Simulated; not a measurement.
Working through a charge-density difference against the sublattices of Rb3Sr, space group Pm-3m

Program: the Python package of the program (0.2.0).

Typed at the interpreter:
```pycon
>>> import dft as az
>>> import numpy as np
>>> vectors0 = np.array([
...     [6.828638, 0.0, 0.0],
...     [0.0, 6.828638, 0.0],
...     [0.0, 0.0, 6.828638],
... ])
>>> sites = [
...     ("Rb", (0.5, 0.0, 0.0)),
...     ("Rb", (0.0, 0.5, 0.0)),
...     ("Rb", (0.0, 0.0, 0.5)),
...     ("Sr", (0.5, 0.5, 0.5)),
... ]
>>> def make_crystal(cell):
...     crystal = az.Crystal(lattice=az.Lattice.of(cell))
...     for symbol, position in sites:
...         crystal = crystal.atom(symbol, position)
...     return crystal
...
>>> # one cutoff and one grid for all runs, so that the fields can be subtracted
>>> def solve(crystal):
...     return (
...         crystal.calculation()
...         .functional("pbe")
...         .occupations("fermi_dirac", width=0.05)
...         .basis(460, grid_basis="typed")
...         .kpoints(4, 4, 4)
...         .density()
...         .run(threads=1)
...     )
...
>>> whole = solve(make_crystal(vectors0))
>>> difference = whole.density().channels[0].density_e_per_ang3.copy()
>>> binding = whole.report["free_energy_ev"]
>>> for element in ["Rb", "Sr"]:
...     part = az.Crystal(lattice=az.Lattice.of(vectors0))
...     for symbol, position in sites:
...         if symbol == element:
...             part = part.atom(symbol, position)
...     alone = solve(part)
...     difference -= alone.density().channels[0].density_e_per_ang3
...     binding -= alone.report["free_energy_ev"]
...     print(f"{element} sublattice: {alone.report['n_electrons']:g} electrons, {alone.report['n_iterations']} iterations")
...
Rb sublattice: 27 electrons, 7 iterations
Sr sublattice: 10 electrons, 6 iterations
>>> voxel = abs(np.linalg.det(vectors0)) / difference.size
>>> print(f"energy of the crystal less its unpolarised sublattices: {binding / len(sites):.4f} eV/atom")
energy of the crystal less its unpolarised sublattices: -0.3248 eV/atom
>>> print(f"net charge of the difference {difference.sum() * voxel:.5f} e, charge rearranged {0.5 * np.abs(difference).sum() * voxel:.3f} e")
net charge of the difference -0.00000 e, charge rearranged 0.306 e
>>> print(f"extremes {difference.min():.4f} and {difference.max():.4f} e/A^3")
extremes -0.0427 and 0.0066 e/A^3
>>> for (symbol, position) in sites:
...     index = tuple(int(round(p * n)) % n for p, n in zip(position, difference.shape))
...     print(f"  change of the pseudo-density at the grid point nearest {symbol}: {difference[index]:+.4f} e/A^3")
...
  change of the pseudo-density at the grid point nearest Rb: -0.0016 e/A^3
  change of the pseudo-density at the grid point nearest Rb: -0.0016 e/A^3
  change of the pseudo-density at the grid point nearest Rb: -0.0016 e/A^3
  change of the pseudo-density at the grid point nearest Sr: -0.0427 e/A^3
>>> profile = difference.mean(axis=(0, 1))
>>> print("planar mean along the third vector:", np.round(profile[:: max(len(profile) // 12, 1)], 4))
planar mean along the third vector: [-0.0008 -0.0006 -0.      0.0004  0.0002  0.0005  0.0001  0.0005  0.0002
  0.0004 -0.     -0.0006]
```

Reading the output:
- Grid values close to the nuclei reflect the PAW or pseudopotential construction, not the all-electron fields.
- This cell is a computed structure, which may not be the phase found in nature.
- Charge moved counts every rearrangement, bonding and polarisation too, and is no transfer between atoms; the bare sublattices are artificial references. Values near the nuclei depend on the potentials.
- Finished in 5.2 s on 1 thread of Intel(R) Xeon(R) Platinum 8488C (Sapphire Rapids) (shared host), peak memory 0.52 GiB.
